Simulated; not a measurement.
# BH6N: lattice vibrations and screening, part 2 of 4

Aim: for BH6N, relax the cell, relax to small forces and stress and get the zone-centre modes.

DFT PBEsol, scalar-relativistic, plane waves, PAW.

## (4) Relaxing cell and atoms

Contents of input.yaml:

```yaml
crystal:
  lattice:
    - [5.2280447214, 0.0, 0.0]
    - [0.0, 4.8130936576, 0.0]
    - [0.0, 0.0, 5.0683472613]
  atoms:
    - { symbol: B, position: [0.0, 0.1686801885, -0.0036064307] }
    - { symbol: B, position: [0.5, 0.8313198115, 0.4963935693] }
    - { symbol: H, position: [0.0, 0.4377422814, 0.3458560236] }
    - { symbol: H, position: [0.5, 0.5622577186, 0.8458560236] }
    - { symbol: H, position: [0.1598824691, 0.1427765592, 0.391830176] }
    - { symbol: H, position: [0.3401175309, 0.8572234408, 0.891830176] }
    - { symbol: H, position: [0.8401175309, 0.1427765592, 0.391830176] }
    - { symbol: H, position: [0.6598824691, 0.8572234408, 0.891830176] }
    - { symbol: H, position: [0.0, 0.9138622778, 0.9676619438] }
    - { symbol: H, position: [0.5, 0.0861377222, 0.4676619438] }
    - { symbol: H, position: [0.1927331852, 0.2692844579, 0.8965862364] }
    - { symbol: H, position: [0.3072668148, 0.7307155421, 0.3965862364] }
    - { symbol: H, position: [0.8072668148, 0.2692844579, 0.8965862364] }
    - { symbol: H, position: [0.6927331852, 0.7307155421, 0.3965862364] }
    - { symbol: "N", position: [0.0, 0.2287428801, 0.3022556384] }
    - { symbol: "N", position: [0.5, 0.7712571199, 0.8022556384] }
basis:
  ecutwfc: 420
kpoints:
  mp_grid: { grid: [6, 6, 6] }
hamiltonian:
  xc: pbesol
scf:
  occupations: { method: gaussian, width: 0.02 }
output:
  forces: true
  stress: true
  eigenvalues: true
relax:
  adjacent_minimum: "off"
  f_tol: 0.005
  max_steps: 80
  cell: { stress_tol: 0.05 }
```

Command:

```
$ dft run input.yaml --threads 8 --pin off --max-ram 22528MiB --backend cpu --events-out ev --progress --plain --runs-dir out
```

Log:

```text
Warning: RAYON_NUM_THREADS=8 ignored (pool sized by the plan → 8); use --threads N
Engine: dft, x86_64-unknown-linux-gnu
Pseudopotentials: kind: paw
Pseudopotential: B, paw, valence charge 3, recommended cutoff 420 eV (normal), B.paw
Pseudopotential: H, paw, valence charge 1, recommended cutoff 420 eV (normal), H.paw
Pseudopotential: N, paw, valence charge 5, recommended cutoff 420 eV (normal), N.paw
Functional definition: PBEsol
  exchange = pbesol_x
  correlation = pbesol_c
Crystal: 16 atoms, lattice volume = 127.535 Å³
Basis set: ecut = 420 eV, 2477 PW (Γ), exchange–correlation on 72×72×72 points (8 copies of the dense FFT grid, shifted against one another)
Bands: 30, of which v1, the nominal top of the filled ones, is band 14 counted from 1 (13 counted from 0)
Symmetry: 4 space group operations
Space group: Pmn21 (ITA 31), of the structure as read, at distance tolerance 5.0e-5 Å
k-points: 64 of 216 (time reversal used)
Non-local potential: B, projectors of the file, l = 0: 2, l = 1: 2, l = 2: 1
Non-local potential: H, projectors of the file, l = 0: 2, l = 1: 1
Non-local potential: N, projectors of the file, l = 0: 2, l = 1: 2, l = 2: 1
PAW form: soft (Blöchl's): semilocal exchange-correlation on the pseudo side does not see the compensation charge
PAW frozen core: B, regenerated for the run's functional, and the local potential with it (the file was generated under x = pbe(κ = 0.804, μ = 0.2195149727645171), c = pbe(β = 0.06672455060314922))
PAW frozen core: N, regenerated for the run's functional, and the local potential with it (the file was generated under x = pbe(κ = 0.804, μ = 0.2195149727645171), c = pbe(β = 0.06672455060314922))
PAW one-centre angular grid: B, 110 points (default); XC on 64 Gauss nodes
PAW one-centre angular grid: H, 110 points (default); XC on 64 Gauss nodes
PAW one-centre angular grid: N, 110 points (default); XC on 64 Gauss nodes
Initial density: superposition of atomic densities (neutral atoms: chi_scale 0, normalization atom), corrected by the library's trained network
Initial wavefunctions: pseudopotential atomic-orbital guess
Functional: x = pbesol(κ = 0.804, μ = 0.12345679012345678), c = pbesol(β = 0.046)
SCF iter   1: F=—  HF=-1254.761400 eV  |F-HF|=—  |Δ(HF+E_count)|=         —  Δρ=5.71e-3  dr2=2.65e-2  ethr=1.77e-3  ⟨swp⟩=6.8  Hψ=10275  notcnv=0  defer=89
preconditioner: auto → Resta (q_TF=auto, 2.119 Å⁻¹)  ε∞=2.2  [insulator: Δε(μ)=5.875 eV  Ē_g=15.923 eV  σ=0.020 eV  W_gap=1.00  n_scr=18 (ndim 8)  ℏωp=17.4 eV  f_vac=0.054  D(μ)=0.00/eV (n_scr^D=0)  ε∞_Penn≈2.2]
SCF iter   2: F=—  HF=-1254.755408 eV  |F-HF|=—  |Δ(HF+E_count)|=   5.99e-3  Δρ=2.75e-3  dr2=6.21e-3  ethr=9.47e-5  ⟨swp⟩=2.0  Hψ=2844  notcnv=0  defer=618
SCF iter   3: F=—  HF=-1254.754820 eV  |F-HF|=—  |Δ(HF+E_count)|=   5.88e-4  Δρ=6.92e-4  dr2=5.52e-4  ethr=2.22e-5  ⟨swp⟩=2.9  Hψ=2473  notcnv=0  defer=618
SCF iter   4: F=—  HF=-1254.754692 eV  |F-HF|=—  |Δ(HF+E_count)|=   1.28e-4  Δρ=1.62e-4  dr2=2.20e-5  ethr=1.97e-6  ⟨swp⟩=2.0  Hψ=1978  notcnv=0  defer=618
SCF iter   5: F=—  HF=-1254.754791 eV  |F-HF|=—  |Δ(HF+E_count)|=   9.94e-5  Δρ=5.07e-5  dr2=4.08e-6  ethr=7.85e-8  ⟨swp⟩=2.0  Hψ=2070  notcnv=0  defer=618
SCF iter   6: F=—  HF=-1254.754792 eV  |F-HF|=—  |Δ(HF+E_count)|=   4.14e-7  Δρ=9.94e-6  dr2=1.35e-7  ethr=1.46e-8  ⟨swp⟩=2.6  Hψ=2105  notcnv=0  defer=618
SCF iter   7: F=-1254.754792 eV  HF=-1254.754792 eV  |F-HF|=1.61e-8  |Δ(HF+E_count)|=   1.46e-7  Δρ=2.24e-6  dr2=8.26e-9  ethr=3.57e-10  ⟨swp⟩=10.3  Hψ=10479  notcnv=0
SCF 1 converged in 7 iterations: F = -1254.754792 eV  dr2 = 8.26e-9
relax step   1: F+E_penalty+E_count = -1254.75479197 eV  Δ(F+E_penalty+E_count) = +0.000e0 eV  max|allowed force component| = 7.282e-3 eV/Å  Δτ_max = 0.0000 Å  P = -0.086 GPa  Ω = 127.535 Å³  (7 SCF iters, dr2 threshold 1.00e-7 eV, accepted)
Crystal: 16 atoms, lattice volume = 126.551 Å³
Basis set: ecut = 420 eV, 2469 PW (Γ), exchange–correlation on 72×72×72 points (8 copies of the dense FFT grid, shifted against one another)
Initial density: handed on by an earlier stage of this run
Initial wavefunctions: those handed on with the density
iter 1 solved again at ethr=4.02e-6 eV; its pass at ethr=3.10e-3 eV (dr2=1.13e-3 eV) is discarded
SCF iter   1: F=—  HF=-1254.757739 eV  |F-HF|=—  |Δ(HF+E_count)|=         —  Δρ=1.27e-3  dr2=1.07e-3  ethr=4.02e-6  ⟨swp⟩=2.1  Hψ=9733  notcnv=0
preconditioner: auto → Resta (q_TF=auto, 2.122 Å⁻¹)  ε∞=2.2  [insulator: Δε(μ)=5.930 eV  Ē_g=15.968 eV  σ=0.020 eV  W_gap=1.00  n_scr=18 (ndim 8)  ℏωp=17.5 eV  f_vac=0.040  D(μ)=0.00/eV (n_scr^D=0)  ε∞_Penn≈2.2]
SCF iter   2: F=—  HF=-1254.757674 eV  |F-HF|=—  |Δ(HF+E_count)|=   6.53e-5  Δρ=6.54e-4  dr2=2.83e-4  ethr=3.82e-6  ⟨swp⟩=1.0  Hψ=1920  notcnv=0
SCF iter   3: F=—  HF=-1254.757709 eV  |F-HF|=—  |Δ(HF+E_count)|=   3.56e-5  Δρ=1.49e-4  dr2=2.69e-5  ethr=1.01e-6  ⟨swp⟩=2.0  Hψ=2796  notcnv=0
SCF iter   4: F=—  HF=-1254.757768 eV  |F-HF|=—  |Δ(HF+E_count)|=   5.88e-5  Δρ=3.51e-5  dr2=1.54e-6  ethr=9.61e-8  ⟨swp⟩=2.2  Hψ=2637  notcnv=0
SCF iter   5: F=—  HF=-1254.757771 eV  |F-HF|=—  |Δ(HF+E_count)|=   2.65e-6  Δρ=7.32e-6  dr2=1.26e-7  ethr=5.49e-9  ⟨swp⟩=2.0  Hψ=2669  notcnv=0
SCF iter   6: F=-1254.757771 eV  HF=-1254.757771 eV  |F-HF|=1.58e-8  |Δ(HF+E_count)|=   1.88e-7  Δρ=2.04e-6  dr2=5.19e-9  ethr=2.28e-10  ⟨swp⟩=5.9  Hψ=8274  notcnv=0
SCF 2 converged in 6 iterations: F = -1254.757771 eV  dr2 = 5.19e-9
relax step   2: F+E_penalty+E_count = -1254.75777108 eV  Δ(F+E_penalty+E_count) = -2.979e-3 eV  max|allowed force component| = 1.169e-2 eV/Å  Δτ_max = 0.0082 Å  P = +0.018 GPa  Ω = 126.551 Å³  energy of the carried Pulay correction = +2.458e-3 eV  (6 SCF iters, dr2 threshold 6.39e-8 eV, accepted)
Crystal: 16 atoms, lattice volume = 126.485 Å³
Basis set: ecut = 420 eV, 2461 PW (Γ), exchange–correlation on 72×72×72 points (8 copies of the dense FFT grid, shifted against one another)
iter 1 solved again at ethr=1.29e-5 eV; its pass at ethr=3.10e-3 eV (dr2=3.63e-3 eV) is discarded
SCF iter   1: F=—  HF=-1254.758573 eV  |F-HF|=—  |Δ(HF+E_count)|=         —  Δρ=2.72e-3  dr2=3.73e-3  ethr=1.29e-5  ⟨swp⟩=3.2  Hψ=9416  notcnv=0
preconditioner: auto → Resta (q_TF=auto, 2.122 Å⁻¹)  ε∞=2.2  [insulator: Δε(μ)=5.924 eV  Ē_g=15.966 eV  σ=0.020 eV  W_gap=1.00  n_scr=18 (ndim 8)  ℏωp=17.5 eV  f_vac=0.042  D(μ)=0.00/eV (n_scr^D=0)  ε∞_Penn≈2.2]
SCF iter   2: F=—  HF=-1254.758078 eV  |F-HF|=—  |Δ(HF+E_count)|=   4.95e-4  Δρ=1.27e-3  dr2=7.15e-4  ethr=1.29e-5  ⟨swp⟩=1.0  Hψ=1920  notcnv=0
SCF iter   3: F=—  HF=-1254.758074 eV  |F-HF|=—  |Δ(HF+E_count)|=   3.45e-6  Δρ=1.39e-4  dr2=1.22e-5  ethr=2.55e-6  ⟨swp⟩=1.8  Hψ=2398  notcnv=0
SCF iter   4: F=—  HF=-1254.758135 eV  |F-HF|=—  |Δ(HF+E_count)|=   6.02e-5  Δρ=2.79e-5  dr2=1.13e-6  ethr=4.34e-8  ⟨swp⟩=2.4  Hψ=2804  notcnv=0
SCF iter   5: F=—  HF=-1254.758135 eV  |F-HF|=—  |Δ(HF+E_count)|=   6.57e-7  Δρ=1.51e-5  dr2=2.79e-7  ethr=4.05e-9  ⟨swp⟩=2.0  Hψ=2697  notcnv=0
SCF iter   6: F=—  HF=-1254.758135 eV  |F-HF|=—  |Δ(HF+E_count)|=   3.44e-8  Δρ=2.73e-6  dr2=9.10e-9  ethr=9.97e-10  ⟨swp⟩=2.3  Hψ=2762  notcnv=0
SCF iter   7: F=-1254.758135 eV  HF=-1254.758135 eV  |F-HF|=9.69e-10  |Δ(HF+E_count)|=   1.66e-8  Δρ=5.10e-7  dr2=3.15e-10  ethr=3.05e-11  ⟨swp⟩=5.1  Hψ=5893  notcnv=0
SCF 3 converged in 7 iterations: F = -1254.758135 eV  dr2 = 3.15e-10
relax step   3: F+E_penalty+E_count = -1254.75813523 eV  Δ(F+E_penalty+E_count) = -3.641e-4 eV  max|allowed force component| = 7.100e-3 eV/Å  Δτ_max = 0.0161 Å  P = +0.006 GPa  Ω = 126.485 Å³  energy of the carried Pulay correction = +2.626e-3 eV  (7 SCF iters, dr2 threshold 8.55e-9 eV, accepted)
[... 12 lines left out ...]
relax step   4: F+E_penalty+E_count = -1254.75800538 eV  Δ(F+E_penalty+E_count) = +1.299e-4 eV  max|allowed force component| = 9.933e-3 eV/Å  Δτ_max = 0.0242 Å  P = +0.002 GPa  Ω = 126.686 Å³  energy of the carried Pulay correction = +2.120e-3 eV  (7 SCF iters, dr2 threshold 3.15e-9 eV, accepted)
[... 12 lines left out ...]
relax step   5: F+E_penalty+E_count = -1254.75795870 eV  Δ(F+E_penalty+E_count) = +4.668e-5 eV  max|allowed force component| = 5.900e-3 eV/Å  Δτ_max = 0.0178 Å  P = -0.008 GPa  Ω = 126.744 Å³  energy of the carried Pulay correction = +1.975e-3 eV  (7 SCF iters, dr2 threshold 6.17e-9 eV, accepted)
[... 10 lines left out ...]
relax step   6: F+E_penalty+E_count = -1254.75809192 eV  Δ(F+E_penalty+E_count) = -1.332e-4 eV  max|allowed force component| = 3.422e-3 eV/Å  Δτ_max = 0.0045 Å  P = -0.006 GPa  Ω = 126.700 Å³  energy of the carried Pulay correction = +2.085e-3 eV  (6 SCF iters, dr2 threshold 2.18e-9 eV, accepted)
[... 11 lines left out ...]
relax step   7: F+E_penalty+E_count = -1254.75835512 eV  Δ(F+E_penalty+E_count) = -2.632e-4 eV  max|allowed force component| = 4.188e-3 eV/Å  Δτ_max = 0.0043 Å  P = +0.001 GPa  Ω = 126.603 Å³  energy of the carried Pulay correction = +2.329e-3 eV  (7 SCF iters, accepted)
Basis set: ecut = 420 eV, 2471 PW (Γ), exchange–correlation on 72×64×72 points (8 copies of the dense FFT grid, shifted against one another)
Initial wavefunctions: pseudopotential atomic-orbital guess (no wavefunctions were taken with the density)
iter 1 solved again at ethr=6.46e-8 eV; its pass at ethr=3.10e-3 eV (dr2=1.81e-5 eV) is discarded
SCF iter   1: F=—  HF=-1254.756249 eV  |F-HF|=—  |Δ(HF+E_count)|=         —  Δρ=1.02e-4  dr2=7.41e-7  ethr=6.46e-8  ⟨swp⟩=3.5  Hψ=15666  notcnv=0
preconditioner: auto → Resta (q_TF=auto, 2.122 Å⁻¹)  ε∞=2.2  [insulator: Δε(μ)=5.918 eV  Ē_g=15.963 eV  σ=0.020 eV  W_gap=1.00  n_scr=18 (ndim 8)  ℏωp=17.5 eV  f_vac=0.048  D(μ)=0.00/eV (n_scr^D=0)  ε∞_Penn≈2.2]
SCF iter   2: F=—  HF=-1254.756485 eV  |F-HF|=—  |Δ(HF+E_count)|=   2.36e-4  Δρ=5.17e-5  dr2=1.93e-7  ethr=2.65e-9  ⟨swp⟩=2.0  Hψ=2816  notcnv=0
SCF iter   3: F=—  HF=-1254.756549 eV  |F-HF|=—  |Δ(HF+E_count)|=   6.40e-5  Δρ=6.37e-6  dr2=2.89e-8  ethr=6.89e-10  ⟨swp⟩=2.0  Hψ=2816  notcnv=0
SCF iter   4: F=—  HF=-1254.756549 eV  |F-HF|=—  |Δ(HF+E_count)|=   2.90e-7  Δρ=5.85e-7  dr2=1.77e-10  ethr=1.03e-10  ⟨swp⟩=2.5  Hψ=2875  notcnv=0
SCF iter   5: F=-1254.756549 eV  HF=-1254.756549 eV  |F-HF|=2.21e-10  |Δ(HF+E_count)|=   2.44e-9  Δρ=1.66e-7  dr2=2.14e-11  ethr=1.00e-12  ⟨swp⟩=4.4  Hψ=5095  notcnv=0
SCF 8 converged in 5 iterations: F = -1254.756549 eV  dr2 = 2.14e-11
relax step   8: F+E_penalty+E_count = -1254.75654917 eV  Δ(F+E_penalty+E_count) = +1.806e-3 eV  max|allowed force component| = 4.374e-3 eV/Å  Δτ_max = 0.0000 Å  P = -0.014 GPa  Ω = 126.603 Å³  stress off target by 4.80e-2 GPa  SCF on the basis re-selected at this cell (its energy is not comparable with the rows above)  (5 SCF iters)
basis re-selected at this cell: Δ(F+E_penalty+E_count) = +1.806e-3 eV, ΔP = -0.015 GPa vs the last step (what re-selecting the basis moved, of the pressure what is left beyond the Pulay correction that the steps carried, after the strain that the cell walked since its last selection, with what the two solves' SCF thresholds leave and, on support functions, any second-order correction that the steps lacked; it is no measure of the basis error at this ecutwfc). The dense FFT grid was sized anew with the basis: this SCF ran on 36×32×36 points, the steps before it on 36×36×36, so part of this shift can come from that change (see relax.cell in the input reference). This SCF's stress stands 4.80e-2 GPa from its target on what of the cell is left free (relax.cell.stress_tol is 5.00e-2 GPa) and its largest allowed force component is 4.37e-3 eV/Å (relax.f_tol is 5.00e-3 eV/Å): within both
SCF converged after 5 iterations
Free energy (F): -1254.756549 eV
Harris-Foulkes:  -1254.756549 eV  (|F-HF|=2.21e-10)
Internal energy: -1254.756549 eV  (E = F + TS)
E sigma→0 (E₀):  -1254.756549 eV
Fermi energy:    1.126828 eV
--- Per-component energies (eV) ---
  E_band       = -206.790439
  E_kinetic    = 526.524017
  E_local      = -1228.072542  (includes V_loc(G=0)·N_el)
  E_nonlocal   = 134.071469
  E_hartree    = 388.385593
  E_xc         = -286.409880
  E_vxc        = -362.431650  (∫ρ·V_xc dr)
  E_paw        = -403.909153  (= ΣΔE_a)
  E_vpaw       = -53.638192  (= ΣTr[D̂ρ^β])
  E_aug_tail   = -0.014743  (compensation charges beyond the density's cutoff)
  E_ewald      = -385.416929
  E_core_change = 0.085620  (= ΣΔE_core)
  E_smearing   = -0.000000  (= −TS)
  E_closure    = 0.000000  (closes the sum)
  Σ components = -1254.756549   (vs F -1254.756549, Δ=0.00e0)
--- Forces (eV/Å), atoms counted from 1 ---
  atom   1  B      0.00000000    -0.00083598    -0.00003425
  atom   2  B     -0.00000000     0.00083598    -0.00003425
  atom   3  H      0.00000000     0.00253376     0.00021375
  atom   4  H      0.00000000    -0.00253376     0.00021375
  atom   5  H      0.00263391     0.00070401     0.00000693
  atom   6  H     -0.00263391    -0.00070401     0.00000693
  atom   7  H     -0.00263391     0.00070401     0.00000693
  atom   8  H      0.00263391    -0.00070401     0.00000693
  atom   9  H      0.00000000     0.00070743     0.00007585
  atom  10  H      0.00000000    -0.00070743     0.00007585
  atom  11  H     -0.00011930     0.00036160     0.00005890
  atom  12  H      0.00011930    -0.00036160     0.00005890
  atom  13  H      0.00011930     0.00036160     0.00005890
  atom  14  H     -0.00011930    -0.00036160     0.00005890
  atom  15  N      0.00000000    -0.00437402    -0.00039148
  atom  16  N      0.00000000     0.00437402    -0.00039148
  max |Σ_I F_I| component: 8.93e-6 eV/Å
--- Stress (GPa, compression-positive) ---
       -0.029283      -0.000000      -0.000000
       -0.000000      -0.048046      -0.000000
       -0.000000      -0.000000       0.036088
  P = ⅓ Tr σ = -0.0137 GPa (-0.137 kbar)
--- Band table (eV; the first three rows and the last of 64) ---
  k-point 0: bands = ["-18.1721", "-18.0045", "-8.3509", "-8.3065", "-8.2929", "-7.7654", "-7.6722", "-7.5990", "-5.3716", "-4.4363", "-2.9745", "-2.3488", "-1.9518", "-1.8321", "4.1864", "4.7028", "6.0909", "6.3337", "6.6613", "6.8860", "7.0662", "8.0985", "8.4176", "9.4122", "10.8070", "10.9151", "11.0406", "11.1039", "11.8825", "12.8545"]
  k-point 1: bands = ["-18.1590", "-18.0137", "-8.3587", "-8.3523", "-8.2603", "-7.7797", "-7.7136", "-7.7084", "-5.1342", "-4.3303", "-2.9122", "-2.3721", "-2.0223", "-1.9100", "4.1772", "4.5762", "5.5700", "6.5100", "6.5922", "6.7808", "7.6312", "8.1783", "8.6354", "9.7208", "9.8320", "10.7713", "10.8109", "11.6550", "12.3214", "12.8417"]
  k-point 2: bands = ["-18.1244", "-18.0403", "-8.4508", "-8.4086", "-8.1351", "-7.8578", "-7.8226", "-7.8137", "-4.6529", "-4.1818", "-2.7158", "-2.3923", "-2.1837", "-2.1218", "4.1261", "4.2643", "5.2274", "5.8617", "7.0821", "7.1386", "7.9707", "7.9933", "9.2079", "9.5133", "10.1559", "10.2082", "11.0480", "11.6528", "12.3189", "12.5839"]
  k-point 63: bands = ["-18.0570", "-18.0570", "-8.6611", "-8.6611", "-8.1769", "-8.1769", "-7.6706", "-7.6706", "-4.0995", "-4.0995", "-2.6559", "-2.6559", "-2.3563", "-2.3563", "4.7026", "4.7026", "6.9902", "6.9902", "7.4942", "7.4942", "8.5052", "8.5052", "8.9936", "8.9936", "10.0647", "10.0647", "10.5955", "10.5955", "11.2519", "11.2519"]
--- Relaxed structure (7 steps of the walk, 7 accepted, 1 SCFs on fresh bases) ---
  F+E_penalty+E_count = -1254.75654917 eV   max|allowed force component| = 4.374e-3 eV/Å   (the final SCF, on the basis selected at the relaxed cell)
  cell:  # Å, volume = 126.6029 Å³
    - [5.1980399383817675, 4.333630647249702e-18, 1.1201886035370238e-32]
    - [3.989669425986278e-18, 4.768845459404722, -4.9722379718587356e-33]
    - [1.0859709783347046e-32, -5.2359315026851824e-33, 5.107294786954404]
  atoms:
    - { symbol: B, position: [2.240705757330085e-19, 0.16419741526176446, -0.0015662141159141496] }
    - { symbol: B, position: [0.5, 0.8358025847382357, 0.49843378588408593] }
    - { symbol: H, position: [-4.684235884005794e-19, 0.44680986914270143, 0.3375231935176858] }
    - { symbol: H, position: [0.5, 0.5531901308572985, 0.8375231935176857] }
    - { symbol: H, position: [0.16071758885633464, 0.15045653709395743, 0.39138181116144644] }
    - { symbol: H, position: [0.33928241114366536, 0.8495434629060428, 0.8913818111614464] }
    - { symbol: H, position: [0.8392824111436654, 0.15045653709395743, 0.39138181116144644] }
    - { symbol: H, position: [0.6607175888563346, 0.8495434629060428, 0.8913818111614464] }
    - { symbol: H, position: [3.8706084003409463e-19, 0.9061901969371707, 0.9773905574807216] }
    - { symbol: H, position: [0.5, 0.09380980306282942, 0.4773905574807216] }
    - { symbol: H, position: [0.19371150891636302, 0.2623793204811937, 0.8964022558197065] }
    - { symbol: H, position: [0.3062884910836369, 0.7376206795188064, 0.39640225581970634] }
    - { symbol: H, position: [0.8062884910836369, 0.2623793204811937, 0.8964022558197065] }
    - { symbol: H, position: [0.693711508916363, 0.7376206795188064, 0.39640225581970634] }
    - { symbol: N, position: [-3.0402572166025983e-19, 0.23459361699513587, 0.3000843290552012] }
    - { symbol: N, position: [0.5, 0.7654063830048642, 0.8000843290552012] }
```

It took 13 s on 8 threads of Intel Xeon 6975P-C (Granite Rapids), shared host; peak memory 0.69 GiB.

Relaxation path:

```csv
step,energy from step 1 (eV/cell),largest force component (eV/Å),pressure (GPa),volume (Å³)
1,0.0000,0.0073,-0.09,127.54
2,-0.0030,0.0117,0.02,126.55
3,-0.0033,0.0071,0.01,126.48
4,-0.0032,0.0099,0.00,126.69
5,-0.0032,0.0059,-0.01,126.74
6,-0.0033,0.0034,-0.01,126.70
7,-0.0036,0.0042,0.00,126.60
8,-0.0018,0.0044,-0.01,126.60
```

Step 1 is the start. Step 8 repeats the geometry before it on a plane-wave basis chosen anew for that cell, so its energy need not be comparable with the rows above.

|  | before | after | change |
| --- | --- | --- | --- |
| a (Å) | 5.228 | 5.198 | -0.6 % |
| b (Å) | 4.813 | 4.769 | -0.9 % |
| c (Å) | 5.068 | 5.107 | +0.8 % |
| volume (Å³/atom) | 7.97 | 7.91 | -0.7 % |
| shortest distance (Å) | 1.030 | 1.030 | 0.0 % |
| space group (0.01 Å) | Pmn2_1 | Pmn2_1 | same |

The run keeps the 4 symmetry operations of the start, so it could not have lowered the symmetry.

[end of part 2 of 4]
